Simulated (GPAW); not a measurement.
IrRh3:

```
Ir Rh
1.0
    -1.90678    1.90678    3.81949
     1.90678   -1.90678    3.81949
     1.90678    1.90678   -3.81949
Ir Rh
1 3
Cartesian
  0.0000 0.0000 0.0000
  0.0000 0.0000 3.8195
  1.9068 0.0000 1.9097
  0.0000 1.9068 1.9097
```

The cell comes from a database or a generator and needn't be the stable form of this composition.

Base run:

```yaml
Program: GPAW 26.7.0
Functional: PBEsol
Potentials_or_basis: PAW data sets generated in the run's folder for this functional
Cutoff: 600 eV
Basis: pw
k_mesh: 7 × 7 × 7
Occupations: fermi-dirac, width 0.05 eV
Spin: no spin polarisation
```

Its results: pressure -4.3 GPa.

The run is repeated on the same cell with these changes: functional from PBEsol to LDA; potentials or basis from PAW data sets generated in the run's folder for this functional to the program's PAW data sets (release 1.2.1) made for this functional. What comes out?

Pressure -11.1 GPa.

Not every run made on this cell is shown here.

Wall time of the runs with 4 atoms in the input: LDA band structure, 3.1 min; PBEsol band structure, 3.3 min. They ran on one thread of Arm Neoverse V2. The times give a sense of scale, and aren't a controlled comparison. The hosts were shared, so the times are rough.
